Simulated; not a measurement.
# MnPt3: magnetic states, part 3 of 3

The task, for MnPt3: find which magnetic order is lowest.

DFT r2SCAN, scalar-relativistic, plane waves, PAW. Earlier steps stand in the parts before.

## Step 5: Relaxation, start: antiferromagnetic, doubled cell, propagation vector (0, 1/2, 1/2)

File input.yaml:

```yaml
crystal:
  lattice:
    - [3.897, 0.0, 0.0]
    - [0.0, 3.897, 3.897]
    - [0.0, 0.0, 7.794]
  atoms:
    - { symbol: Mn, position: [0.0, 0.0, 0.0], spin: 4.0 }
    - { symbol: Pt, position: [0.0, 0.5, 0.0] }
    - { symbol: Pt, position: [0.5, 0.0, 0.25] }
    - { symbol: Pt, position: [0.5, 0.5, 0.75] }
    - { symbol: Mn, position: [0.0, 0.0, 0.5], spin: -4.0 }
    - { symbol: Pt, position: [0.0, 0.5, 0.5] }
    - { symbol: Pt, position: [0.5, 0.0, 0.75] }
    - { symbol: Pt, position: [0.5, 0.5, 0.25] }
basis:
  ecutwfc: 500
kpoints:
  mp_grid: { grid: [12, 12, 6] }
hamiltonian:
  xc: r2scan
scf:
  occupations: { method: gaussian, width: 0.1 }
  lower_state_search: "off"
output:
  forces: true
  stress: true
  eigenvalues: true
  populations: true
magnetization:
  spin_polarized: true
relax:
  adjacent_minimum: "off"
  f_tol: 0.01
  max_steps: 60
  cell: { stress_tol: 0.05 }
```

Launch:

```
$ dft run input.yaml --threads 1 --pin off --max-ram 2560MiB --backend cpu --events-out ev --progress --plain --runs-dir out
```

The log of the run:

```text
Warning: RAYON_NUM_THREADS=1 ignored (pool sized by the plan → 1); use --threads N
Engine: dft, x86_64-unknown-linux-gnu
Pseudopotentials: kind: paw
Pseudopotential: Mn, paw, valence charge 15, recommended cutoff 500 eV (meta_gga), Mn.paw
Pseudopotential: Pt, paw, valence charge 18, recommended cutoff 500 eV (meta_gga), Pt.paw
Functional definition: r2SCAN
  parameter k0 = 0.174
  parameter k1 = 0.065
  parameter a1 = 4.9479
  exchange = r2scan_x(k0 = k0, k1 = k1, a1 = a1)
  correlation = r2scan_c
Crystal: 8 atoms, lattice volume = 118.364 Å³
Basis set: ecut = 500 eV, 2995 PW (Γ), exchange–correlation on 120×180×240 points (64 copies of the dense FFT grid, shifted against one another)
Bands: 88, of which v1, the nominal top of the filled ones, is band 69 counted from 1 (68 counted from 0)
Symmetry: 16 space group operations
Space group: P4/mmm (ITA 123), of the structure as read, at distance tolerance 4.9e-5 Å
Magnetic group: BNS 123.349 (UNI 1009), of the structure as read, at distance tolerance 4.9e-5 Å
k-points: 112 of 864
Non-local potential: Mn, projectors of the file, l = 0: 3, l = 1: 2, l = 2: 3, l = 3: 1
Non-local potential: Pt, projectors of the file, l = 0: 3, l = 1: 2, l = 2: 2, l = 3: 1
PAW form: soft (Blöchl's): semilocal exchange-correlation on the pseudo side does not see the compensation charge
PAW frozen core: Mn, regenerated for the run's functional (the file was generated under x = pbe(κ = 0.804, μ = 0.2195149727645171), c = pbe(β = 0.06672455060314922))
PAW frozen core: Pt, regenerated for the run's functional (the file was generated under x = pbe(κ = 0.804, μ = 0.2195149727645171), c = pbe(β = 0.06672455060314922))
PAW one-centre angular grid: Mn, 590 points (default); XC on 160 Gauss nodes
PAW one-centre angular grid: Pt, 590 points (default); XC on 160 Gauss nodes
Initial density: superposition of atomic densities (chi_scale 0.1, normalization cell, long waves kept (reshape's long-wave potential 0.00 eV rms))
Starting moments: Σ|m| = 8 μB on 2 of 8 sites
Starting magnetic order: antiferromagnet; a translation exchanges its spin sublattices: spin-degenerate at every k-point
Initial wavefunctions: pseudopotential atomic-orbital guess
Functional: x = r2scan, c = r2scan; τ floored in thin density (d = 2e-4 eV/Å³)
SCF iter   1: F=-82784.664809 eV  HF=-83051.947583 eV  |F-HF|=2.67e2  |Δ(HF+E_count)|=         —  Δρ=2.33e-1 (↑2.33e-1 ↓2.33e-1)  dr2=2.91e2  dr2_τ=1.81e0  dr2_m=1.25e1  M=0.000 μB ∫|m|=3.004 μB  β_m=0.30  ethr=3.10e-3  ⟨swp⟩=5.1  Hψ=31322  notcnv=0  defer=343
preconditioner: auto → Kerker (q_TF=auto, 2.799 Å⁻¹)  [metal: Δε(μ)=0.005 eV  Ē_g=8.834 eV  σ=0.100 eV  W_gap=0.03  n_scr=46 (ndim 8)  ℏωp=29.4 eV  f_vac=0.000  D(μ)=10.87/eV (n_scr^D=136)]
spin=Collinear: Kerker preconditioning applied to the charge; magnetization (m = ρ↑ − ρ↓) channel mixes plain (no charge-response kernel on spin).
SCF iter   2: F=-83006.758790 eV  HF=-83035.390456 eV  |F-HF|=2.86e1  |Δ(HF+E_count)|=    1.66e1  Δρ=9.58e-2 (↑9.58e-2 ↓9.58e-2)  dr2=3.14e1  dr2_τ=1.46e0  dr2_m=7.87e-1  M=0.000 μB ∫|m|=7.341 μB  β_m=0.30  ethr=3.10e-3  ⟨swp⟩=4.0  Hψ=22485  notcnv=0  defer=1023  κ⁻¹=1.0e0(r=1)
SCF iter   3: F=-83031.370936 eV  HF=-83032.622446 eV  |F-HF|=1.25e0  |Δ(HF+E_count)|=    2.77e0  Δρ=3.22e-2 (↑3.22e-2 ↓3.22e-2)  dr2=2.57e0  dr2_τ=1.26e-1  dr2_m=2.68e-1  M=0.000 μB ∫|m|=8.271 μB  β_m=0.30  ethr=3.10e-3  ⟨swp⟩=3.1  Hψ=20501  notcnv=0  defer=1183
Mixer restart at iter 3: flushing history
spin-set hold released at iteration 3 (the charge has settled, or the pull on large starting moments outlasts its swing): the magnetisation degrees of freedom join the quasi-Newton model from the next iteration; the mixer history was flushed
SCF iter   4: F=-83032.141967 eV  HF=-83032.519692 eV  |F-HF|=3.78e-1  |Δ(HF+E_count)|=   1.03e-1  Δρ=2.35e-2 (↑2.35e-2 ↓2.35e-2)  dr2=1.18e0  dr2_τ=2.53e-2  dr2_m=3.04e-1  M=0.000 μB ∫|m|=8.437 μB  β_m=0.30  ethr=1.86e-3  ⟨swp⟩=2.3  Hψ=14601  notcnv=0  defer=1153  κ⁻¹=1.0e0(r=1)
SCF iter   5: F=-83032.656129 eV  HF=-83032.612945 eV  |F-HF|=4.32e-2  |Δ(HF+E_count)|=   9.33e-2  Δρ=1.55e-2 (↑1.55e-2 ↓1.55e-2)  dr2=2.76e-1  dr2_τ=1.09e-2  dr2_m=1.80e-1  M=0.000 μB ∫|m|=8.632 μB  β_m=0.30  ethr=8.58e-4  ⟨swp⟩=2.3  Hψ=12926  notcnv=0  defer=1153  κ⁻¹=3.6e-1(r=2)
SCF iter   6: F=-83032.774905 eV  HF=-83032.761999 eV  |F-HF|=1.29e-2  |Δ(HF+E_count)|=   1.49e-1  Δρ=8.06e-3 (↑8.06e-3 ↓8.06e-3)  dr2=4.37e-2  dr2_τ=1.95e-3  dr2_m=5.57e-2  M=0.000 μB ∫|m|=8.818 μB  β_m=0.30  ethr=2.00e-4  ⟨swp⟩=2.3  Hψ=15138  notcnv=0  defer=1153  κ⁻¹=1.2e-2(r=3)
SCF iter   7: F=-83032.787138 eV  HF=-83032.787192 eV  |F-HF|=5.37e-5  |Δ(HF+E_count)|=   2.52e-2  Δρ=2.16e-3 (↑2.16e-3 ↓2.16e-3)  dr2=7.18e-3  dr2_τ=1.69e-4  dr2_m=3.45e-3  M=0.000 μB ∫|m|=8.903 μB  β_m=0.30  ethr=3.17e-5  ⟨swp⟩=2.3  Hψ=15080  notcnv=0  defer=1163  κ⁻¹=3.8e-3(r=4)
SCF iter   8: F=-83032.789806 eV  HF=-83032.787267 eV  |F-HF|=2.54e-3  |Δ(HF+E_count)|=   7.49e-5  Δρ=7.23e-4 (↑7.23e-4 ↓7.23e-4)  dr2=1.48e-3  dr2_τ=3.04e-5  dr2_m=3.76e-5  M=0.000 μB ∫|m|=8.936 μB  β_m=0.30  ethr=5.21e-6  ⟨swp⟩=2.0  Hψ=13561  notcnv=0  defer=1163  κ⁻¹=2.3e-4(r=5)
SCF iter   9: F=-83032.790019 eV  HF=-83032.789848 eV  |F-HF|=1.71e-4  |Δ(HF+E_count)|=   2.58e-3  Δρ=5.19e-4 (↑5.19e-4 ↓5.19e-4)  dr2=9.31e-4  dr2_τ=1.30e-5  dr2_m=1.24e-5  M=0.000 μB ∫|m|=8.939 μB  β_m=0.30  ethr=1.07e-6  ⟨swp⟩=2.0  Hψ=16343  notcnv=0  defer=1162  κ⁻¹=4.8e-5(r=6)
SCF iter  10: F=-83032.790340 eV  HF=-83032.790329 eV  |F-HF|=1.11e-5  |Δ(HF+E_count)|=   4.81e-4  Δρ=1.66e-4 (↑1.66e-4 ↓1.66e-4)  dr2=1.38e-4  dr2_τ=1.01e-6  dr2_m=7.29e-6  M=0.000 μB ∫|m|=8.939 μB  β_m=0.30  ethr=6.74e-7  ⟨swp⟩=2.0  Hψ=16321  notcnv=0  defer=1162  κ⁻¹=1.6e-5(r=7)
SCF iter  11: F=-83032.790352 eV  HF=-83032.790288 eV  |F-HF|=6.46e-5  |Δ(HF+E_count)|=   4.12e-5  Δρ=1.37e-4 (↑1.37e-4 ↓1.37e-4)  dr2=4.53e-5  dr2_τ=5.94e-7  dr2_m=5.56e-6  M=0.000 μB ∫|m|=8.940 μB  β_m=0.30  ethr=9.97e-8  ⟨swp⟩=2.0  Hψ=13098  notcnv=0  defer=1158  κ⁻¹=5.0e-6(r=8)
SCF iter  12: F=-83032.790240 eV  HF=-83032.790240 eV  |F-HF|=1.25e-7  |Δ(HF+E_count)|=   4.73e-5  Δρ=3.96e-5 (↑3.96e-5 ↓3.96e-5)  dr2=3.96e-6  dr2_τ=1.62e-7  dr2_m=1.59e-7  M=0.000 μB ∫|m|=8.940 μB  β_m=0.30  ethr=3.29e-8  ⟨swp⟩=2.0  Hψ=17194  notcnv=0  defer=1158  κ⁻¹=2.7e-6(r=8)
SCF iter  13: F=-83032.790243 eV  HF=-83032.790245 eV  |F-HF|=1.97e-6  |Δ(HF+E_count)|=   4.53e-6  Δρ=3.88e-5 (↑3.88e-5 ↓3.88e-5)  dr2=4.44e-6  dr2_τ=5.64e-8  dr2_m=1.22e-7  M=0.000 μB ∫|m|=8.940 μB  β_m=0.30  ethr=2.87e-9  ⟨swp⟩=2.0  Hψ=15864  notcnv=0  defer=1152  κ⁻¹=6.1e-7(r=8)
SCF iter  14: F=-83032.790244 eV  HF=-83032.790245 eV  |F-HF|=1.76e-7  |Δ(HF+E_count)|=   2.00e-7  Δρ=1.91e-5 (↑1.91e-5 ↓1.91e-5)  dr2=1.05e-6  dr2_τ=2.85e-8  dr2_m=2.60e-8  M=0.000 μB ∫|m|=8.940 μB  β_m=0.30  ethr=2.87e-9  ⟨swp⟩=2.1  Hψ=13274  notcnv=0  defer=1150  κ⁻¹=1.8e-6(r=8)
SCF iter  15: F=-83032.790245 eV  HF=-83032.790245 eV  |F-HF|=6.73e-8  |Δ(HF+E_count)|=   2.40e-7  Δρ=1.14e-5 (↑1.14e-5 ↓1.14e-5)  dr2=3.75e-7  dr2_τ=2.03e-9  dr2_m=2.51e-8  M=0.000 μB ∫|m|=8.939 μB  β_m=0.30  ethr=7.63e-10  ⟨swp⟩=2.0  Hψ=16466  notcnv=0  defer=1150  κ⁻¹=9.9e-7(r=8)
SCF iter  16: F=-83032.790245 eV  HF=-83032.790245 eV  |F-HF|=3.38e-8  |Δ(HF+E_count)|=   1.59e-7  Δρ=7.71e-6 (↑7.71e-6 ↓7.71e-6)  dr2=1.93e-7  dr2_τ=1.70e-9  dr2_m=1.20e-8  M=0.000 μB ∫|m|=8.939 μB  β_m=0.30  ethr=2.72e-10  ⟨swp⟩=1.0  Hψ=8700  notcnv=0  defer=1150  κ⁻¹=5.9e-6(r=8)
SCF iter  17: F=-83032.790245 eV  HF=-83032.790245 eV  |F-HF|=1.56e-8  |Δ(HF+E_count)|=   4.24e-8  Δρ=2.08e-6 (↑2.08e-6 ↓2.08e-6)  dr2=1.38e-8  dr2_τ=1.14e-10  dr2_m=1.70e-9  M=0.000 μB ∫|m|=8.939 μB  ethr=7.25e-11  ⟨swp⟩=10.2  Hψ=40828  notcnv=0
SCF 1 converged in 17 iterations: F = -83032.790245 eV  dr2 = 1.38e-8
relax step   1: F+E_penalty+E_count = -83032.79024500 eV  Δ(F+E_penalty+E_count) = +0.000e0 eV  max|allowed force component| = 4.733e-29 eV/Å  Δτ_max = 0.0000 Å  P = +2.722 GPa  Ω = 118.364 Å³  (17 SCF iters, dr2 threshold 1.00e-7 eV, accepted)
[... 19 lines left out ...]
relax step   2: F+E_penalty+E_count = -83032.78094898 eV  Δ(F+E_penalty+E_count) = +9.296e-3 eV  max|allowed force component| = 1.249e-28 eV/Å  Δτ_max = 0.0000 Å  P = -3.328 GPa  Ω = 121.621 Å³  energy of the carried Pulay correction = -1.869e-3 eV  (10 SCF iters, dr2 threshold 8.00e-7 eV, rejected (line search))
[... 22 lines left out ...]
relax step   3: F+E_penalty+E_count = -83032.80158580 eV  Δ(F+E_penalty+E_count) = -1.134e-2 eV  max|allowed force component| = 3.783e-29 eV/Å  Δτ_max = 0.0000 Å  P = -0.098 GPa  Ω = 119.814 Å³  energy of the carried Pulay correction = -8.381e-4 eV  (16 SCF iters, accepted)
[... 12 lines left out ...]
relax step   4: F+E_penalty+E_count = -83032.80164633 eV  Δ(F+E_penalty+E_count) = -6.052e-5 eV  max|allowed force component| = 1.005e-28 eV/Å  Δτ_max = 0.0000 Å  P = -0.001 GPa  Ω = 119.762 Å³  energy of the carried Pulay correction = -8.082e-4 eV  (6 SCF iters, dr2 threshold 6.04e-8 eV, accepted)
[... 14 lines left out ...]
relax step   5: F+E_penalty+E_count = -83032.80246920 eV  Δ(F+E_penalty+E_count) = -8.229e-4 eV  max|allowed force component| = 1.005e-28 eV/Å  Δτ_max = 0.0000 Å  P = +0.006 GPa  Ω = 119.762 Å³  stress off target by 9.89e-3 GPa  SCF on the basis re-selected at this cell (its energy is not comparable with the rows above)  (9 SCF iters)
basis re-selected at this cell: Δ(F+E_penalty+E_count) = -8.229e-4 eV, ΔP = +0.006 GPa vs the last step (what re-selecting the basis moved, of the pressure what is left beyond the Pulay correction that the steps carried, after the strain that the cell walked since its last selection, with what the two solves' SCF thresholds leave and, on support functions, any second-order correction that the steps lacked; it is no measure of the basis error at this ecutwfc). This SCF's stress stands 9.89e-3 GPa from its target on what of the cell is left free (relax.cell.stress_tol is 5.00e-2 GPa) and its largest allowed force component is 1.00e-28 eV/Å (relax.f_tol is 1.00e-2 eV/Å): within both
SCF converged after 9 iterations
Stability not checked: this state was not tested for a lower state beside it, because the mixer in use, unlike msr1, does not test its closes by its own steps (another_mixer; see scf.mixing.algorithm and scf.lower_state_search)
Magnetization: 0.0000 μB (69.0000 up, 69.0000 down)
Absolute magnetization: 9.0151 μB (∫|ρ↑−ρ↓|, with the PAW one-centre terms)
Spin contamination: 4.8203 ħ² per cell (⟨S²⟩ above its minimum at these occupations)
Per-site moments (μB) at R_I (Å): [(4.1053418987978265, 1.140420371173768), (6.217745244820842e-16, 1.1404203711737682), (-2.981074217975257e-16, 1.1404203711737682), (2.212995511846317e-17, 1.1404203711737682), (-4.105341898797826, 1.1404203711737682), (-6.217745244820842e-16, 1.1404203711737682), (2.7030735822487416e-16, 1.140420371173768), (-2.2129955118462993e-17, 1.1404203711737682)]
Free energy (F): -83032.802469 eV
Harris-Foulkes:  -83032.802469 eV  (|F-HF|=7.28e-11)
Internal energy: -83032.767530 eV  (E = F + TS)
E sigma→0 (E₀):  -83032.784999 eV
Entropy (-TS):   -0.034940 eV (-4.367 meV/atom)
Fermi energy:    21.060816 eV
--- Per-component energies (eV) ---
  E_band       = -1435.849852
  E_kinetic    = 4431.311486
  E_local      = -12652.375498  (includes V_loc(G=0)·N_el)
  E_nonlocal   = 1711.032173
  E_hartree    = 4851.823475
  E_xc         = -1720.611672
  E_vxc        = -2349.878038  (∫ρ·V_xc dr)
  E_paw        = -59510.276722  (= ΣΔE_a)
  E_vpaw       = -2431.985738  (= ΣTr[D̂ρ^β])
  E_aug_tail   = 0.000877  (compensation charges beyond the density's cutoff)
  E_vtau       = 152.398208  (kinetic-family band-sum trace: ∫τ·v_τ [+ j·A + Jᵃ·Aᵃ] dr)
  E_ewald      = -20141.716594
  E_core_change = -1.955053  (= ΣΔE_core)
  E_smearing   = -0.034940  (= −TS)
  E_closure    = -0.000000  (closes the sum)
  Σ components = -83032.802469   (vs F -83032.802469, Δ=0.00e0)
--- Forces (eV/Å), atoms counted from 1 ---
  atom   1  Mn    -0.00000000     0.00000000     0.00000000
  atom   2  Pt     0.00000000    -0.00000000     0.00000000
  atom   3  Pt     0.00000000    -0.00000000    -0.00000000
  atom   4  Pt    -0.00000000    -0.00000000    -0.00000000
  atom   5  Mn     0.00000000     0.00000000     0.00000000
  atom   6  Pt    -0.00000000    -0.00000000     0.00000000
  atom   7  Pt    -0.00000000     0.00000000     0.00000000
  atom   8  Pt     0.00000000     0.00000000     0.00000000
  max |Σ_I F_I| component: 1.14e-28 eV/Å
--- Stress (GPa, compression-positive) ---
       -0.003176       0.000000      -0.000000
       -0.000000       0.009886       0.000000
       -0.000000       0.000000       0.009886
  P = ⅓ Tr σ = 0.0055 GPa (0.055 kbar)
--- Band table (eV; the first three rows and the last of 224) ---
  k-point 0 ↑: bands = ["-79.4275", "-79.4129", "-79.3903", "-79.3903", "-79.3887", "-79.3774", "-63.7861", "-58.0359", "-33.2246", "-33.2229", "-33.2229", "-33.2109", "-33.1398", "-33.0752", "-33.0220", "-33.0220", "-32.9861", "-32.9861", "-32.9719", "-32.9719", "-32.9593", "-32.9138", "-32.8664", "-32.8664", "-32.8649", "-32.8406", "-31.2602", "-31.2602", "-31.2561", "-25.5468", "-25.5468", "-25.5266", "11.0693", "13.9640", "14.6217", "14.6384", "14.7901", "14.8023", "14.8023", "15.0730", "15.0730", "15.9612", "16.0644", "16.2919", "16.3575", "16.7226", "16.7226", "17.0241", "17.0241", "17.0582", "17.8337", "17.8337", "18.0613", "18.1858", "18.4335", "18.4335", "18.4460", "18.6819", "19.3672", "19.4310", "19.6693", "19.6693", "19.9797", "20.0960", "20.8511", "21.1733", "21.6042", "21.7005", "21.7242", "21.7242", "22.9464", "22.9464", "23.0325", "23.1536", "23.1536", "23.7416", "23.8529", "23.8529", "24.6563", "24.8372", "29.9534", "30.0146", "31.8287", "32.4079", "32.4720", "32.4720", "32.7790", "33.1113"]
[... 3 lines left out ...]
--- Relaxed structure (4 steps of the walk, 3 accepted, 1 SCFs on fresh bases) ---
  F+E_penalty+E_count = -83032.80246920 eV   max|allowed force component| = 1.005e-28 eV/Å   (the final SCF, on the basis selected at the relaxed cell)
  cell:  # Å, volume = 119.7616 Å³
    - [3.9023849539574464, 3.8215290246716924e-35, 3.8215290246716924e-35]
    - [7.643058049343385e-35, 3.917227411749931, 3.917227411749931]
    - [7.643058049343385e-35, 0.0, 7.834454823499862]
  atoms:
    - { symbol: Mn, position: [-4.633203291924644e-36, -3.088802194616429e-36, 1.7374512344717412e-36] }
    - { symbol: Pt, position: [7.722005486541073e-36, 0.49999999999999994, 0.0] }
    - { symbol: Pt, position: [0.5, -3.088802194616429e-36, 0.24999999999999997] }
    - { symbol: Pt, position: [0.5, 0.49999999999999994, 0.7499999999999999] }
    - { symbol: Mn, position: [-4.633203291924644e-36, -3.088802194616429e-36, 0.5] }
    - { symbol: Pt, position: [7.722005486541073e-36, 0.49999999999999994, 0.5] }
    - { symbol: Pt, position: [0.5, -3.088802194616429e-36, 0.75] }
    - { symbol: Pt, position: [0.5, 0.49999999999999994, 0.25] }
--- Löwdin populations: 8 sites ---
  site symbol       q [e]    m [muB]
     0     Mn     14.2996     4.3130
     1     Pt     18.0209     0.0000
     2     Pt     18.0267     0.0000
     3     Pt     18.0267     0.0000
     4     Mn     14.2996    -4.3130
     5     Pt     18.0209     0.0000
     6     Pt     18.0267     0.0000
     7     Pt     18.0267     0.0000
  spilling = 0.009074 (of n_electrons = 138.000000)
```

Wall time 8.8 min (1 thread of Intel Xeon 6975P-C (Granite Rapids), shared host); peak memory 2 GiB.

Relaxation path:

| step | energy from step 1 (eV/cell) | largest force component (eV/Å) | pressure (GPa) | volume (Å³) |
| --- | --- | --- | --- | --- |
| 1 | 0.0000 | 0.0000 | 2.72 | 118.36 |
| 2 | 0.0093 | 0.0000 | -3.33 | 121.62 |
| 3 | -0.0113 | 0.0000 | -0.10 | 119.81 |
| 4 | -0.0114 | 0.0000 | 0.00 | 119.76 |
| 5 | -0.0122 | 0.0000 | 0.01 | 119.76 |

Step 1 is the start. Step 5 repeats the geometry before it on a plane-wave basis chosen anew for that cell, so its energy need not be comparable with the rows above. Step 2 was tried and not accepted.

|  | before | after | change |
| --- | --- | --- | --- |
| a (Å) | 3.897 | 3.902 | +0.1 % |
| b (Å) | 5.511 | 5.540 | +0.5 % |
| c (Å) | 7.794 | 7.834 | +0.5 % |
| volume (Å³/atom) | 14.80 | 14.97 | +1.2 % |
| shortest distance (Å) | 2.756 | 2.765 | +0.3 % |
| space group (0.01 Å) | Pm-3m | P4/mmm | changed |

Read-out: -10379.0981 eV/atom at zero smearing, volume 14.97 Å³/atom and no gap on the mesh. Site moments in spheres: Mn +4.11, Mn -4.11 μB; cell moment 0.00 μB.

## Step 6: Which state is lowest after relaxing

Each order was relaxed in cell and atoms. A propagation vector, in units of the reciprocal vectors, doubles the cell. Energies are extrapolated to zero smearing. Site moments are spin moments in atom-centred spheres that scale with the neighbour distance.

```tsv
start	ends	energy above the lowest (meV/atom)	site moments (μB)	gap on the mesh (eV)	volume (Å³/atom)	CPU time
ferromagnetic	ferromagnetic	0.00	Mn +4.06, Pt +0.20 (×3)	metal	14.94	2.4 min
antiferromagnetic, doubled cell, propagation vector (0, 1/2, 1/2)	antiferromagnetic	6.98	Mn +4.11, Mn -4.11	metal	14.97	8.8 min
no spin	non-magnetic (imposed)	667	none	metal	14.16	77 s
```

## Step 7: Summary of results

What follows sums up all 3 parts.

| quantity | value |
| --- | --- |
| lowest state after relaxing | ferromagnetic; moments Mn +4.06, Pt +0.20 (×3) μB; metal |

**Reading.** The lowest state after relaxing is ferromagnetic, with site moments Mn +4.06, Pt +0.20 (×3) μB; the best antiferromagnetic state lies 6.98 meV/atom higher. Only the few starts in the table were relaxed. The magnetic cell is +5.5 % in volume against the non-magnetic one. Only these starts were tried, so a lower state is not ruled out. The magnetic state reached may not be the lowest one. The runs treat Pt without spin-orbit coupling. Some metallic runs here have no spin polarisation while others do; where cell and settings agree, the difference is what magnetism gains.
